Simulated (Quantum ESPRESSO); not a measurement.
# NdH2 (Fm-3m) in Quantum ESPRESSO: settings compared, part 2 of 2

Quantum ESPRESSO 7.5. The steps go on from the part before.

**3. Hubbard U by linear response, PBE+U, collinear spin, ferromagnetic start**

The input, pw.in:

```
&CONTROL
  calculation = 'scf'
  prefix = 'pwscf'
  outdir = './tmp'
  pseudo_dir = './pseudo'
  tprnfor = .true.
  tstress = .true.
  disk_io = 'low'
/
&SYSTEM
  ibrav = 0
  nat = 3
  ntyp = 2
  ecutwfc = 50
  ecutrho = 300
  nbnd = 17
  occupations = 'smearing'
  smearing = 'mv'
  degauss = 0.01999163
  nspin = 2
  starting_magnetization(1) = 0.2143
  starting_magnetization(2) = 0
/
&ELECTRONS
  conv_thr = 6d-10
  electron_maxstep = 120
  mixing_beta = 0.3
/
ATOMIC_SPECIES
Nd   144.2420 Nd.GGA_PBE-JTH.UPF
H      1.0080 H.GGA_PBE-JTH.UPF
CELL_PARAMETERS angstrom
   0.0000000000    2.7350000000    2.7350000000
   2.7350000000    0.0000000000    2.7350000000
   2.7350000000    2.7350000000    0.0000000000
ATOMIC_POSITIONS crystal
Nd     0.0000000000    0.0000000000    0.0000000000
H      0.7500000000    0.7500000000    0.7500000000
H      0.2500000000    0.2500000000    0.2500000000
K_POINTS automatic
6 6 6 0 0 0
HUBBARD {ortho-atomic}
U Nd-4f 8.0
```

The input, scf2.in:

```
&CONTROL
  calculation = 'scf'
  prefix = 'pwscf'
  outdir = './tmp'
  pseudo_dir = './pseudo'
  tprnfor = .true.
  tstress = .true.
  disk_io = 'low'
/
&SYSTEM
  ibrav = 0
  nat = 3
  ntyp = 2
  ecutwfc = 50
  ecutrho = 300
  nbnd = 17
  occupations = 'smearing'
  smearing = 'mv'
  degauss = 0.01999163
  nspin = 2
  starting_magnetization(1) = 0.2143
  starting_magnetization(2) = 0
/
&ELECTRONS
  conv_thr = 1d-13
  electron_maxstep = 120
  mixing_beta = 0.3
  startingpot = 'file'
  startingwfc = 'file'
/
ATOMIC_SPECIES
Nd   144.2420 Nd.GGA_PBE-JTH.UPF
H      1.0080 H.GGA_PBE-JTH.UPF
CELL_PARAMETERS angstrom
   0.0000000000    2.7350000000    2.7350000000
   2.7350000000    0.0000000000    2.7350000000
   2.7350000000    2.7350000000    0.0000000000
ATOMIC_POSITIONS crystal
Nd     0.0000000000    0.0000000000    0.0000000000
H      0.7500000000    0.7500000000    0.7500000000
H      0.2500000000    0.2500000000    0.2500000000
K_POINTS automatic
6 6 6 0 0 0
HUBBARD {ortho-atomic}
U Nd-4f 8.0
```

The input, hp.in:

```
&INPUTHP
  prefix = 'pwscf'
  outdir = './tmp'
  nq1 = 3
  nq2 = 3
  nq3 = 3
  conv_thr_chi = 1d-06
  niter_max = 80
  iverbosity = 1
  alpha_mix(1) = 0.15
/
```

Potentials or basis: JTH 2.0 PBE.

The run is started by

```console
$ OMP_NUM_THREADS=1 pw.x -in pw.in > pw.out
$ OMP_NUM_THREADS=1 pw.x -in scf2.in > scf2.out
$ OMP_NUM_THREADS=1 hp.x -in hp.in > hp.out
```

pw.out:

```text
This program is part of the open-source Quantum ESPRESSO suite
     for quantum simulation of materials; please cite
         "P. Giannozzi et al., J. Phys.:Condens. Matter 21 395502 (2009);
         "P. Giannozzi et al., J. Phys.:Condens. Matter 29 465901 (2017);
         "P. Giannozzi et al., J. Chem. Phys. 152 154105 (2020);
     in publications or presentations arising from this work. More details at

     file Nd.GGA_PBE-JTH.UPF: wavefunction(s)  6S 5P 0P 5D 0D 4F 0F renormalized
     file H.GGA_PBE-JTH.UPF: wavefunction(s)  1S 0S 0P renormalized
     Message from routine setup:
     using ibrav=0 with symmetry is DISCOURAGED, use correct ibrav instead

     G-vector sticks info
     --------------------
     sticks:   dense  smooth     PW     G-vecs:    dense   smooth      PW
     Sum        1111     745    223                24213    13323    2229

     Using Slab Decomposition

     bravais-lattice index     =            0
     lattice parameter (alat)  =       7.3092  a.u.
     unit-cell volume          =     276.1205 (a.u.)^3
     number of atoms/cell      =            3
     number of atomic types    =            2
     number of electrons       =        16.00
     number of Kohn-Sham states=           17
     kinetic-energy cutoff     =      50.0000  Ry
     charge density cutoff     =     300.0000  Ry
     scf convergence threshold =      6.0E-10
     mixing beta               =       0.3000
     number of iterations used =            8  plain     mixing
     Exchange-correlation= SLA PW PBX PBC
[... 487 lines left out ...]
     7.0306   8.9925  11.3815  11.9274  12.1378  12.2158  13.1149  15.1234
    15.6693

 ------ SPIN DOWN ----------

          k = 0.0000 0.0000 0.0000 (  1639 PWs)   bands (ev):

   -26.9733  -7.9058  -7.9058  -7.9058   3.3569   8.5292  11.3857  11.3857
    11.3857  12.5713  13.8187  13.8187  13.8187  14.1754  14.6295  14.6296
    14.6296

          k = 0.1179 0.1179-0.1179 (  1642 PWs)   bands (ev):
[... 37 lines left out ...]
   -26.8970  -8.5839  -8.1631  -8.0046   5.2831   6.8197  10.9881  12.2252
    13.3841  13.4973  13.5788  13.7672  14.0072  14.1537  14.5844  14.6419
    15.8311

          k = 0.0000-0.2357 0.2357 (  1646 PWs)   bands (ev):

   -26.9285  -8.3300  -8.0603  -7.9471   4.6964   6.8114  11.5586  12.2323
    12.7646  13.0356  13.6651  13.7629  13.7922  14.1346  14.6007  14.6545
    14.7788

          k = 0.4714 0.0000-0.0000 (  1644 PWs)   bands (ev):
[... 37 lines left out ...]
   -26.8703  -8.5887  -8.3129  -8.1744   5.8092   6.8932   9.5023  13.0648
    13.2799  13.4820  13.5555  14.1417  14.6840  14.6864  14.7315  15.5694
    16.1193

     the Fermi energy is    10.3642 ev

!    total energy              =    -539.69945794 Ry
     total all-electron energy =      -539.699458 Ry
     estimated scf accuracy    <          3.3E-10 Ry
     smearing contrib. (-TS)   =      -0.00045602 Ry
     internal energy E=F+TS    =    -539.69900192 Ry

     The total energy is F=E-TS. E is the sum of the following terms:
     one-electron contribution =     -26.87175739 Ry
     hartree contribution      =      23.88132001 Ry
     xc contribution           =     -15.25247293 Ry
     ewald contribution        =     -92.37775666 Ry
     Hubbard energy            =       0.07155468 Ry
     one-center paw contrib.   =    -429.14988964 Ry

     total magnetization       =     3.17 Bohr mag/cell
     absolute magnetization    =     3.21 Bohr mag/cell

     convergence has been achieved in  15 iterations

     Forces acting on atoms (cartesian axes, Ry/au):

     atom    1 type  1   force =     0.00000000   -0.00000000   -0.00000000
     atom    2 type  2   force =     0.00000000   -0.00000000   -0.00000000
     atom    3 type  2   force =     0.00000000    0.00000000    0.00000000

     Total force =     0.000000     Total SCF correction =     0.000000

     Computing stress (Cartesian axis) and pressure

          total   stress  (Ry/bohr**3)                   (kbar)     P=        1.74
   0.00001181  -0.00000000  -0.00000000            1.74       -0.00       -0.00
  -0.00000000   0.00001181  -0.00000000           -0.00        1.74       -0.00
  -0.00000000  -0.00000000   0.00001181           -0.00       -0.00        1.74

=------------------------------------------------------------------------------=
   JOB DONE.
=------------------------------------------------------------------------------=
```

scf2.out:

```text
This program is part of the open-source Quantum ESPRESSO suite
     for quantum simulation of materials; please cite
         "P. Giannozzi et al., J. Phys.:Condens. Matter 21 395502 (2009);
         "P. Giannozzi et al., J. Phys.:Condens. Matter 29 465901 (2017);
         "P. Giannozzi et al., J. Chem. Phys. 152 154105 (2020);
[... 562 lines left out ...]
  -0.00000000   0.00001155  -0.00000000           -0.00        1.70       -0.00
  -0.00000000  -0.00000000   0.00001155           -0.00       -0.00        1.70

=------------------------------------------------------------------------------=
   JOB DONE.
=------------------------------------------------------------------------------=
```

hp.out:

```text
This program is part of the open-source Quantum ESPRESSO suite
     for quantum simulation of materials; please cite
         "P. Giannozzi et al., J. Phys.:Condens. Matter 21 395502 (2009);
         "P. Giannozzi et al., J. Phys.:Condens. Matter 29 465901 (2017);
         "P. Giannozzi et al., J. Chem. Phys. 152 154105 (2020);
     in publications or presentations arising from this work. More details at
[... 453 lines left out ...]

     Post-processing calculation of Hubbard parameters ...

     PRINTING TIMING FROM PWSCF ROUTINES:

     PRINTING TIMING FROM HP ROUTINES:

     PRINTING TIMING FROM LR MODULE:

     USPP ROUTINES:

=------------------------------------------------------------------------------=
   JOB DONE.
=------------------------------------------------------------------------------=
```

Run time: 19 min. Hardware: 1 thread of Arm Neoverse V2, shared host; peak memory 0.34 GiB.

What came out:

```yaml
Free_energy: -7342.9852 eV
Pressure: 0.2 GPa
Band_gap_on_the_k_mesh: none (metal or under the smearing width)
Net_moment: 3.17 μB per cell
Absolute_moment: 3.21 μB per cell
Site_moments: Nd +2.86; H -0.00 μB
Valence_electrons_inside_the_program's_atomic_spheres: Nd 9.53; H 1.42
Hubbard_U_from_linear_response: 2.64 eV
```

Levels at points of the mesh, in eV from the Fermi level:
Spin up:
```
             k point  band 5  band 6  band 7  band 8  band 9  band 10  band 11  band 12  band 13  band 14
  (0.00, 0.00, 0.00)   -7.19   -5.82   -5.82   -5.82   -2.16     0.48     0.72     0.72     0.72     2.08
 (0.00, 0.00, -0.50)   -5.69   -5.50   -5.50   -4.96   -2.88     0.74     0.74     1.07     1.96     1.96
(0.00, -0.50, -0.50)   -5.69   -5.69   -5.66   -5.12   -2.65    -2.06     0.99     1.91     1.91     2.06
```
Spin down:
```csv
k point,band 3,band 4,band 5,band 6,band 7,band 8,band 9,band 10
"(0.00, 0.00, 0.00)",-18.27,-18.27,-7.01,-1.83,1.02,1.02,1.02,2.21
"(0.00, 0.00, -0.50)",-18.37,-18.37,-5.59,-2.83,1.22,1.22,2.87,3.20
"(0.00, -0.50, -0.50)",-18.53,-18.53,-5.05,-2.85,-1.56,3.08,3.20,3.20
```

Eigenvalues of the final occupation matrices:
| site | spin | trace | eigenvalues |
| --- | --- | --- | --- |
| Nd 1 4f | 1 | 2.84 | 0.00 0.00 0.00 0.03 0.93 0.93 0.93 |
| Nd 1 4f | 2 | 0.03 | 0.00 0.00 0.00 0.00 0.00 0.00 0.02 |

Hubbard U from linear response:
| site | manifold | U (eV) |
| --- | --- | --- |
| 1 | Nd-4f | 2.64 |
On the first site the bare response is -0.049 and the screened one -0.044 eV⁻¹.

Caveat: the k mesh is coarse; the magnetic or orbital state may not be the lowest; spin-orbit coupling is left out, which moves the levels of the heavy elements.
